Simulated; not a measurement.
# FGaGeH4: single points with varied inputs, part 2 of 2

Gaussian basis; the settings change from run to run. Earlier steps stand in the parts before.

### Step 7. PBE0/6-31G*

Options: D4 dispersion.

The input, in.yaml:

```yaml
crystal:
  periodic: [false, false, false]
  atoms:
    - {symbol: F, position_ang: [-2.240267, 0.155660, 0.094216]}
    - {symbol: Ge, position_ang: [-0.707994, -0.172951, -0.696328]}
    - {symbol: Ga, position_ang: [1.103717, 0.216291, 0.911511]}
    - {symbol: H, position_ang: [-0.831168, -1.628739, -1.196209]}
    - {symbol: H, position_ang: [-0.695766, 0.759832, -1.926793]}
    - {symbol: H, position_ang: [0.787145, 0.686009, 2.371068]}
    - {symbol: H, position_ang: [2.584334, -0.016102, 0.442526]}
basis:
  gaussian: {orbitals: "6-31G*"}
hamiltonian: {xc: {name: PBE0}, dispersion: d4}
output: {forces: true}
```

Run with:

```bash
> dft run in.yaml --threads 2 --pin off --events-out ev --progress --plain --max-ram 31744MiB --backend cpu
```

Output:

```text
Functional definition: PBE0
  name "PBE0"
  cite "Adamo & Barone, J. Chem. Phys. 110, 6158 (1999) doi:10.1063/1.478522"
  cite "Perdew, Burke & Ernzerhof, Phys. Rev. Lett. 77, 3865 (1996) doi:10.1103/PhysRevLett.77.3865"
  parent pbe
  parameter a = 0.25
  parameter kappa = 0.804
  parameter beta = 0.06672455060314922
  exchange = (1 - a)*pbe_x(kappa = kappa, mu = beta*pi^2/3) + a*exact_x
  correlation = pbe_c(beta = beta)
874 factors; integrals over basis functions are off by at most 5.1e-4 eV
mean field evaluation 1: about -111644.8784 eV, gradient 3.6e1 eV
mean field evaluation 2: about -111641.5853 eV, gradient 6.0e1 eV
mean field evaluation 4: about -111646.6601 eV, gradient 2.4e0 eV
mean field evaluation 8: about -111646.6972 eV, gradient 1.2e-1 eV
mean field evaluation 16: about -111646.6972 eV, gradient 1.1e-5 eV
mean field -111646.69718891 eV, -4102.9404448429 hartree, gradient 1.1e-5 eV, S^2 0.000000; 0 other end points of the search recorded, 0 dependent functions left out
the calculation of the forces begins
reference -111646.69723037 eV, -4102.9404463666 hartree; 38, 38 occupied and 55, 55 virtual orbitals, 874 factors
Total energy: -111646.80051457 eV, -4102.9442419911 hartree
Atom 0 at    -2.240267     0.155660     0.094216 Å, force     0.051204    -0.011059    -0.026934 eV/Å
Atom 1 at    -0.707994    -0.172951    -0.696328 Å, force    -0.228970     0.070096     0.189593 eV/Å
Atom 2 at     1.103717     0.216291     0.911511 Å, force    -0.010307    -0.020210    -0.069195 eV/Å
Atom 3 at    -0.831168    -1.628739    -1.196209 Å, force     0.054223    -0.103307    -0.050351 eV/Å
Atom 4 at    -0.695766     0.759832    -1.926793 Å, force     0.063177     0.051842    -0.098247 eV/Å
Atom 5 at     0.787145     0.686009     2.371068 Å, force    -0.001542     0.018078     0.058896 eV/Å
Atom 6 at     2.584334    -0.016102     0.442526 Å, force     0.072215    -0.005440    -0.003763 eV/Å
Dipole moment:     0.455344    -0.056251    -0.099625 e Å
```

Wall time 2 s (2 threads of AMD EPYC 7R13, shared host).

Largest force 0.305 eV/Å, dipole 2.26 D.

### Step 8. BCCD(T)/cc-pVTZ

Edit in.yaml of step 7 so:

```diff
@@ -11,4 +11,4 @@
 basis:
-  gaussian: {orbitals: "6-31G*"}
-hamiltonian: {xc: {name: PBE0}, dispersion: d4}
-output: {forces: true}
+  gaussian: {orbitals: cc-pVTZ}
+hamiltonian: {xc: {name: HF}}
+correlation: {method: bccd_t}
```

Run with:

```bash
> dft run in.yaml --threads 2 --pin off --events-out ev --progress --plain --max-ram 31744MiB --backend cuda --devices 0, --max-vram 18GiB
```

Output:

```text
Functional definition: HF
  name "HF"
  cite "Fock, Z. Phys. 61, 126 (1930) doi:10.1007/BF01340294"
  parent pbe
  exchange = exact_x
  correlation = 0
1055 factors; integrals over basis functions are off by at most 1.4e-3 eV
mean field evaluation 1: about -111578.6466 eV, gradient 3.0e1 eV
mean field evaluation 2: about -111578.7151 eV, gradient 3.0e1 eV
mean field evaluation 4: about -111580.8232 eV, gradient 2.3e0 eV
mean field evaluation 8: about -111580.8547 eV, gradient 1.6e-1 eV
mean field evaluation 16: about -111580.1055 eV, gradient 2.2e1 eV
mean field -111580.85474504 eV, -4100.5207796605 hartree, gradient 1.8e-6 eV, S^2 0.000000; 0 other end points of the search recorded, 0 dependent functions left out
19 core orbitals not correlated: weight in the atoms' cores, before any rotation towards them, 1.000 or more for the frozen orbitals, at most 0.000 for the correlated occupied ones
reference -111580.85474504 eV, -4100.5207796605 hartree; 19, 19 occupied and 134, 134 virtual orbitals, 1055 factors
second order -16.74086952 eV of doubles, -0.00000000 eV of singles
cycle   1  -16.74222200 eV  change   -1.4e-3 eV  update   1.1e-1
cycle   2  -17.31607077 eV  change   -5.7e-1 eV  update   3.8e-2
cycle   3  -17.42418707 eV  change   -1.1e-1 eV  update   1.9e-2
cycle   4  -17.40484334 eV  change    1.9e-2 eV  update   4.7e-3
cycle   5  -17.40130066 eV  change    3.5e-3 eV  update   1.9e-3
cycle   6  -17.40161504 eV  change   -3.1e-4 eV  update   5.6e-4
cycle   7  -17.40131969 eV  change    3.0e-4 eV  update   2.1e-4
cycle   8  -17.40123929 eV  change    8.0e-5 eV  update   7.6e-5
cycle   9  -17.40125916 eV  change   -2.0e-5 eV  update   3.0e-5
perturbative correction -0.75357472 eV, -0.0276933602 hartree
Total energy: -111599.00957892 eV, -4101.1879574998 hartree
```

Run time: 5.5 s. Hardware: 1 × H100 (card shared with other runs) with 2 threads of AMD EPYC 7R13, shared host; peak host memory 0.82 GiB.

### Step 9. r2SCANh/def2-TZVPD

This run has D3(BJ) dispersion, the search for lower states set to light.

Edit in.yaml of step 8 so:

```diff
@@ -11,4 +11,4 @@
 basis:
-  gaussian: {orbitals: cc-pVTZ}
-hamiltonian: {xc: {name: HF}}
-correlation: {method: bccd_t}
+  gaussian: {orbitals: def2-TZVPD}
+hamiltonian: {xc: {name: r2SCANh}, dispersion: d3bj}
+scf: {lower_state_search: light}
```

Run with:

```bash
> dft run in.yaml --threads 2 --pin off --events-out ev --progress --plain --max-ram 31744MiB --backend cpu
```

Output:

```text
Warning: the engine holds no damping parameters fitted to this dispersion correction and functional, so the run takes those fitted to r2scanh beside the three-body term, which d3bj leaves out (hamiltonian.dispersion, under Limitations)
Functional definition: r2SCANh
  name "r2SCANh"
  cite "Bursch, Neugebauer, Ehlert & Grimme, J. Chem. Phys. 156, 134105 (2022) doi:10.1063/5.0086040"
  cite "Furness, Kaplan, Ning, Perdew & Sun, J. Phys. Chem. Lett. 11, 8208 (2020) doi:10.1021/acs.jpclett.0c02405"
  cite "Furness, Kaplan, Ning, Perdew & Sun, J. Phys. Chem. Lett. 11, 9248 (2020) doi:10.1021/acs.jpclett.0c03077"
  parent r2scan
  parameter a = 0.1
  parameter k0 = 0.174
  parameter k1 = 0.065
  parameter a1 = 4.9479
  exchange = (1 - a)*r2scan_x(k0 = k0, k1 = k1, a1 = a1) + a*exact_x
  correlation = r2scan_c
1214 factors; their error is unknown
mean field evaluation 1: about -111675.1290 eV, gradient 4.4e1 eV
mean field evaluation 2: about -111668.1975 eV, gradient 8.4e1 eV
mean field evaluation 4: about -111677.6054 eV, gradient 4.1e0 eV
mean field evaluation 8: about -111677.6206 eV, gradient 5.2e-2 eV
mean field evaluation 16: about -111677.7677 eV, gradient 4.7e-5 eV
mean field -111677.76773737 eV, -4104.0822664388 hartree, gradient 4.7e-5 eV, S^2 0.000000; 0 other end points of the search recorded, 0 dependent functions left out
reference -111677.76775436 eV, -4104.0822670629 hartree; 38, 38 occupied and 146, 146 virtual orbitals, 1214 factors
Total energy: -111677.79961380 eV, -4104.0834378759 hartree
```

It took 4.6 s on 2 threads of AMD EPYC 7R13, shared host; peak memory 0.49 GiB.

### Step 10. BHLYP/STO-3G

Edit in.yaml of step 9 so:

```diff
@@ -11,4 +11,4 @@
 basis:
-  gaussian: {orbitals: def2-TZVPD}
-hamiltonian: {xc: {name: r2SCANh}, dispersion: d3bj}
-scf: {lower_state_search: light}
+  gaussian: {orbitals: STO-3G}
+hamiltonian: {xc: {name: BHLYP}}
+output: {forces: true}
```

Launched as before.

Output:

```text
Functional definition: BHLYP
  name "BHLYP"
  cite "Becke, J. Chem. Phys. 98, 1372 (1993) doi:10.1063/1.464304"
  cite "Becke, Phys. Rev. A 38, 3098 (1988) doi:10.1103/PhysRevA.38.3098"
  cite "Lee, Yang & Parr, Phys. Rev. B 37, 785 (1988) doi:10.1103/PhysRevB.37.785"
  parameter a = 0.5
  exchange = (1 - a)*b88_x + a*exact_x
  correlation = lyp_c
483 factors; integrals over basis functions are off by at most 5.7e-5 eV
mean field evaluation 1: about -110171.2778 eV, gradient 3.4e2 eV
mean field evaluation 2: about -109986.3863 eV, gradient 2.5e2 eV
mean field evaluation 4: about -109349.0254 eV, gradient 4.5e2 eV
mean field evaluation 8: about -110209.4378 eV, gradient 8.5e1 eV
mean field evaluation 16: about -110373.0100 eV, gradient 2.1e-1 eV
mean field evaluation 32: about -110372.8655 eV, gradient 1.4e-5 eV
mean field evaluation 64: about -110372.8318 eV, gradient 6.3e-1 eV
mean field -110372.86547258 eV, -4056.1279927022 hartree, gradient 4.6e-6 eV, S^2 0.000000; 6 other end points of the search recorded, 0 dependent functions left out
the calculation of the forces begins
reference -110372.86559155 eV, -4056.1279970740 hartree; 38, 38 occupied and 7, 7 virtual orbitals, 483 factors
Total energy: -110372.86559155 eV, -4056.1279970740 hartree
Atom 0 at    -2.240267     0.155660     0.094216 Å, force     1.071591    -0.256505    -0.635679 eV/Å
Atom 1 at    -0.707994    -0.172951    -0.696328 Å, force    -0.248810    -0.125914    -0.415799 eV/Å
Atom 2 at     1.103717     0.216291     0.911511 Å, force     0.623546     0.126703     0.285476 eV/Å
Atom 3 at    -0.831168    -1.628739    -1.196209 Å, force     0.292936     2.040981     0.672755 eV/Å
Atom 4 at    -0.695766     0.759832    -1.926793 Å, force     0.165501    -1.353902     1.746850 eV/Å
Atom 5 at     0.787145     0.686009     2.371068 Å, force     0.722736    -0.888606    -2.636719 eV/Å
Atom 6 at     2.584334    -0.016102     0.442526 Å, force    -2.627501     0.457243     0.983116 eV/Å
Dipole moment:     0.202031    -0.031904    -0.087902 e Å
```

Wall time 3 s (2 threads of AMD EPYC 7R13, shared host).

Largest force 2.875 eV/Å, dipole 1.07 D.

### Step 11. The runs in one table

```csv
level,charge,multiplicity,geometry,functions,energy (eV),time
r2SCAN50/6-31G*,0,1,shaken,93,-111658.245,9.5 s
wB97M-V/pcseg-2,0,1,relaxed,172,-111674.654,9 s
PBE0-DH/6-31G,-1,2,shaken,75,-111636.712,6 s
SPW92/ANO-RCC-VTZP,0,1,relaxed,172,-112600.711,3.1 s
rPW86-PBE/aug-cc-pVDZ,0,3,relaxed,131,-111722.446,38 s
PBE0/6-31G*,0,1,relaxed,93,-111646.801,2 s
BCCD(T)/cc-pVTZ,0,1,relaxed,172,-111599.010,5.5 s
r2SCANh/def2-TZVPD,0,1,relaxed,184,-111677.800,4.6 s
BHLYP/STO-3G,0,1,relaxed,45,-110372.866,3 s
```

### Step 12. What came out

This closing draws on all 2 parts.

```
                                         quantity                        value
                                             runs                            9
                                         quickest             PBE0/6-31G*, 2 s
                                          slowest  rPW86-PBE/aug-cc-pVDZ, 38 s
spread of total energies, same state and geometry                    2227.8 eV
                  dipole, same state and geometry               1.07 to 2.43 D
```

rPW86-PBE/aug-cc-pVDZ took 19 times as long as PBE0/6-31G*. The jobs differ in tasks and options as well as level. Total energies at one charge and spin differ by 2228 eV between levels, so only differences within one level mean anything. Some of these runs are scalar-relativistic and others not, which shifts the totals of all-electron atoms past neon by eV; core potentials, where a basis has them, take the core out of the total altogether. At the PBE0-D4/def2-TZVP geometry and in the same state, runs without warnings or point charges leave forces up to 2.87 eV/Å (BHLYP/STO-3G), against 3.2 eV/Å where the atoms were moved. At that geometry and state the dipole changes by 128 % between the lowest and highest value.
